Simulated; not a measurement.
# C₂H₄BrFO: one molecule under many settings, part 2 of 2

Gaussian basis; the settings change from run to run. The steps go on from the part before.

## Step 7: wPBEh/def2-TZVP

The input, in.yaml:

```yaml
crystal:
  periodic: [false, false, false]
  atoms:
    - {symbol: C, position_ang: [-0.945025, 0.222326, 0.400004]}
    - {symbol: C, position_ang: [0.329932, -0.175789, -0.277649]}
    - {symbol: O, position_ang: [1.322350, -0.337395, 0.622516]}
    - {symbol: F, position_ang: [0.151291, -1.320459, -0.994896]}
    - {symbol: Br, position_ang: [0.843186, 1.198227, -1.635000]}
    - {symbol: H, position_ang: [-0.805972, 1.165281, 0.924988]}
    - {symbol: H, position_ang: [-1.740222, 0.325041, -0.335095]}
    - {symbol: H, position_ang: [-1.205356, -0.559205, 1.117182]}
    - {symbol: H, position_ang: [2.138417, -0.564126, 0.160850]}
basis:
  gaussian: {orbitals: def2-TZVP}
hamiltonian: {xc: {name: wPBEh}}
output: {forces: true}
```

Started as:

```bash
> dft run in.yaml --threads 4 --pin off --events-out ev --progress --plain --max-ram 10444MiB
```

Standard output, shortened:

```text
Functional definition: wPBEh
  name "wPBEh"
  cite "Heyd, Scuseria & Ernzerhof, J. Chem. Phys. 118, 8207 (2003) doi:10.1063/1.1564060"
  cite "Krukau, Vydrov, Izmaylov & Scuseria, J. Chem. Phys. 125, 224106 (2006) doi:10.1063/1.2404663"
  cite "Heyd & Scuseria, J. Chem. Phys. 120, 7274 (2004) doi:10.1063/1.1668634"
  cite "Ernzerhof & Perdew, J. Chem. Phys. 109, 3313 (1998) doi:10.1063/1.476928"
  cite "Perdew, Burke & Ernzerhof, Phys. Rev. Lett. 77, 3865 (1996) doi:10.1103/PhysRevLett.77.3865"
  parent pbe
[...]
1256 factors; their error is unknown
80 factors; integrals over basis functions are off by at most 3.8e-7 eV
[...]
mean field -76937.47615542 eV, -2827.4000986174 hartree, gradient 3.0e-5 eV, S^2 0.000000; 0 other end points of the search recorded, 0 dependent functions left out
[...]
reference -76937.47618861 eV, -2827.4000998371 hartree; 34, 34 occupied and 162, 162 virtual orbitals, 1256 factors
Total energy: -76937.47618861 eV, -2827.4000998371 hartree
Atom 0 at    -0.945025     0.222326     0.400004 Å, force    -0.008026     0.000789     0.005099 eV/Å
Atom 1 at     0.329932    -0.175789    -0.277649 Å, force    -0.027574     0.028932     0.046150 eV/Å
Atom 2 at     1.322350    -0.337395     0.622516 Å, force     0.020280    -0.012586     0.001607 eV/Å
Atom 3 at     0.151291    -1.320459    -0.994896 Å, force    -0.006785    -0.053958    -0.025699 eV/Å
Atom 4 at     0.843186     1.198227    -1.635000 Å, force     0.019394     0.042319    -0.046654 eV/Å
Atom 5 at    -0.805972     1.165281     0.924988 Å, force    -0.005538    -0.007605     0.000286 eV/Å
Atom 6 at    -1.740222     0.325041    -0.335095 Å, force     0.005035    -0.001557     0.008080 eV/Å
Atom 7 at    -1.205356    -0.559205     1.117182 Å, force    -0.002128     0.004359    -0.001486 eV/Å
Atom 8 at     2.138417    -0.564126     0.160850 Å, force     0.005342    -0.000693     0.012615 eV/Å
Dipole moment:    -0.019721    -0.051545     0.239459 e Å
```

Wall time 2.5 s (4 threads of Intel Xeon Platinum 8488C, shared host); peak memory 0.56 GiB.

Largest force 0.066 eV/Å, dipole 1.18 D.

## Step 8: wB97/pcseg-2

This run has multiplicity 3.

Edit in.yaml of step 7 so:

```diff
@@ -13,4 +13,4 @@
 basis:
-  gaussian: {orbitals: def2-TZVP}
-hamiltonian: {xc: {name: wPBEh}}
-output: {forces: true}
+  gaussian: {orbitals: pcseg-2}
+magnetization: {spin_polarized: true, initial_magnetization: 2}
+hamiltonian: {xc: {name: wB97}}
```

Same command.

Standard output, shortened:

```text
Functional definition: wB97
  name "wB97"
  cite "Chai & Head-Gordon, J. Chem. Phys. 128, 084106 (2008) doi:10.1063/1.2834918"
  cite "Becke, J. Chem. Phys. 107, 8554 (1997) doi:10.1063/1.475007"
[...]
  # The coefficients of nought are those of the uniform gas.
[...]
      + integral(e_c_pw_opposite_spin*poly(b97_u_opposite, 1, cos1, cos2, cos3, cos4))
1206 factors; their error is unknown
361 factors; integrals over basis functions are off by at most 5.1e-5 eV
[...]
mean field -76951.38997863 eV, -2827.9114221890 hartree, gradient 5.5e-6 eV, S^2 2.007057; 4 other end points of the search recorded, 0 dependent functions left out
reference -76951.38997089 eV, -2827.9114219046 hartree; 35, 33 occupied and 184, 186 virtual orbitals, 1206 factors
Total energy: -76951.38997089 eV, -2827.9114219046 hartree
```

Wall time 19 s (4 threads of Intel Xeon Platinum 8488C, shared host); peak memory 0.95 GiB.

⟨S²⟩ 2.007.

## Step 9: r2SCAN0/ANO-RCC-VTZP

Set apart from the defaults: atoms shaken by 0.08 Å.

The input, in.yaml:

```yaml
crystal:
  periodic: [false, false, false]
  atoms:
    - {symbol: C, position_ang: [-0.974978, 0.205364, 0.407032]}
    - {symbol: C, position_ang: [0.381509, -0.377006, -0.406418]}
    - {symbol: O, position_ang: [1.357007, -0.308875, 0.689532]}
    - {symbol: F, position_ang: [0.065467, -1.236987, -0.871014]}
    - {symbol: Br, position_ang: [0.823397, 1.332273, -1.617756]}
    - {symbol: H, position_ang: [-0.821159, 1.142680, 0.988388]}
    - {symbol: H, position_ang: [-1.825811, 0.225794, -0.395020]}
    - {symbol: H, position_ang: [-1.172722, -0.482583, 1.086484]}
    - {symbol: H, position_ang: [2.113546, -0.645262, 0.050744]}
basis:
  gaussian: {orbitals: ANO-RCC-VTZP}
hamiltonian: {xc: {name: r2SCAN0}}
output: {forces: true}
```

Launched as before.

Standard output, shortened:

```text
Functional definition: r2SCAN0
  name "r2SCAN0"
  cite "Bursch, Neugebauer, Ehlert & Grimme, J. Chem. Phys. 156, 134105 (2022) doi:10.1063/5.0086040"
  cite "Furness, Kaplan, Ning, Perdew & Sun, J. Phys. Chem. Lett. 11, 8208 (2020) doi:10.1021/acs.jpclett.0c02405"
  cite "Furness, Kaplan, Ning, Perdew & Sun, J. Phys. Chem. Lett. 11, 9248 (2020) doi:10.1021/acs.jpclett.0c03077"
  parent r2scan
[...]
1593 factors; their error is unknown
[...]
mean field -77821.00329341 eV, -2859.8691220624 hartree, gradient 8.4e-5 eV, S^2 0.000000; 0 other end points of the search recorded, 0 dependent functions left out
[...]
reference -77821.00330878 eV, -2859.8691226272 hartree; 34, 34 occupied and 185, 185 virtual orbitals, 1593 factors
Total energy: -77821.00330878 eV, -2859.8691226272 hartree
Relativity: scalar
Atom 0 at    -0.974978     0.205364     0.407032 Å, force     1.113592     3.346589    -4.608692 eV/Å
Atom 1 at     0.381509    -0.377006    -0.406418 Å, force     3.769756    30.861911    19.451229 eV/Å
Atom 2 at     1.357007    -0.308875     0.689532 Å, force     1.889250    -2.916611    -5.855844 eV/Å
Atom 3 at     0.065467    -1.236987    -0.871014 Å, force    -6.568366   -27.481341   -15.468372 eV/Å
Atom 4 at     0.823397     1.332273    -1.617756 Å, force     0.294185    -1.194627    -0.096065 eV/Å
Atom 5 at    -0.821159     1.142680     0.988388 Å, force    -0.120890    -0.554589    -1.164796 eV/Å
Atom 6 at    -1.825811     0.225794    -0.395020 Å, force     1.586362     0.358038     1.740405 eV/Å
Atom 7 at    -1.172722    -0.482583     1.086484 Å, force    -0.975886    -3.533038     2.960224 eV/Å
Atom 8 at     2.113546    -0.645262     0.050744 Å, force    -0.988004     1.113668     3.041912 eV/Å
Dipole moment:    -0.095897    -0.587150     0.073201 e Å
```

Wall time 8 s (4 threads of Intel Xeon Platinum 8488C, shared host); peak memory 0.88 GiB.

Largest force 36.674 eV/Å, dipole 2.88 D.

## Step 10: PBE/aug-cc-pVTZ

Set apart from the defaults: multiplicity 3, a point charge of 2.00 e beside it.

The input, in.yaml:

```yaml
crystal:
  periodic: [false, false, false]
  atoms:
    - {symbol: C, position_ang: [-0.945025, 0.222326, 0.400004]}
    - {symbol: C, position_ang: [0.329932, -0.175789, -0.277649]}
    - {symbol: O, position_ang: [1.322350, -0.337395, 0.622516]}
    - {symbol: F, position_ang: [0.151291, -1.320459, -0.994896]}
    - {symbol: Br, position_ang: [0.843186, 1.198227, -1.635000]}
    - {symbol: H, position_ang: [-0.805972, 1.165281, 0.924988]}
    - {symbol: H, position_ang: [-1.740222, 0.325041, -0.335095]}
    - {symbol: H, position_ang: [-1.205356, -0.559205, 1.117182]}
    - {symbol: H, position_ang: [2.138417, -0.564126, 0.160850]}
basis:
  gaussian: {orbitals: aug-cc-pVTZ, point_charges: [{charge: 2.00, position_ang: [6.857, 0.349, 0.074]}]}
magnetization: {spin_polarized: true, initial_magnetization: 2}
hamiltonian: {xc: {name: PBE}}
```

Same command.

Standard output, shortened:

```text
Functional definition: PBE
  name "PBE"
  cite "Perdew, Burke & Ernzerhof, Phys. Rev. Lett. 77, 3865 (1996) doi:10.1103/PhysRevLett.77.3865"
  parent pbe
[...]
1514 factors; their error is unknown
[...]
a density is far from that of the atoms, so the factors are made again for it
2078 factors; integrals over basis functions are off by at most 7.1e-4 eV
[...]
mean field -76932.40143212 eV, -2827.2136059759 hartree, gradient 5.5e-6 eV, S^2 2.002419; 0 other end points of the search recorded, 0 dependent functions left out
reference -76932.40150657 eV, -2827.2136087116 hartree; 35, 33 occupied and 300, 302 virtual orbitals, 2078 factors
Total energy: -76932.40150657 eV, -2827.2136087116 hartree
```

It took 41 s on 4 threads of Intel Xeon Platinum 8488C, shared host; peak memory 2.1 GiB.

⟨S²⟩ 2.002.

## Step 11: The runs in one table

```
               level  charge  multiplicity               geometry  functions  energy (eV)   time
  rPW86-PBE/def2-SVP       0             1  relaxed, point charge        108   -76971.390  1.5 s
  B97M-V/aug-pcseg-2       1             2                 shaken        335   -76927.316  2 min
    MP2/x2c-TZVPPall       0             1                 scaled        228   -77773.860    7 s
   B2PLYP/def2-TZVPP       0             3                 shaken        228   -76925.749   36 s
      MP2/cc-pVTZ-DK       0             1                 shaken        219   -77773.651    6 s
     wPBEh/def2-TZVP       0             1                relaxed        196   -76937.476  2.5 s
        wB97/pcseg-2       0             3                relaxed        219   -76951.390   19 s
r2SCAN0/ANO-RCC-VTZP       0             1                 shaken        219   -77821.003    8 s
     PBE/aug-cc-pVTZ       0             3  relaxed, point charge        335   -76932.402   41 s
```

## Step 12: Summary of results

The summary covers parts 1 to 2.

```
quantity                      value
    runs                          9
quickest  rPW86-PBE/def2-SVP, 1.5 s
 slowest  B97M-V/aug-pcseg-2, 2 min
```

What this shows: The runs differ in state or geometry as well as level, so their energies can't be set against each other. Run time spans a factor of 78, from rPW86-PBE/def2-SVP to B97M-V/aug-pcseg-2. The jobs differ in tasks and options as well as level. At the PBE0-D4/def2-TZVP geometry and in the same state, the sound runs without point charges leave forces up to 0.07 eV/Å (wPBEh/def2-TZVP), against 36.7 eV/Å where the atoms were moved.
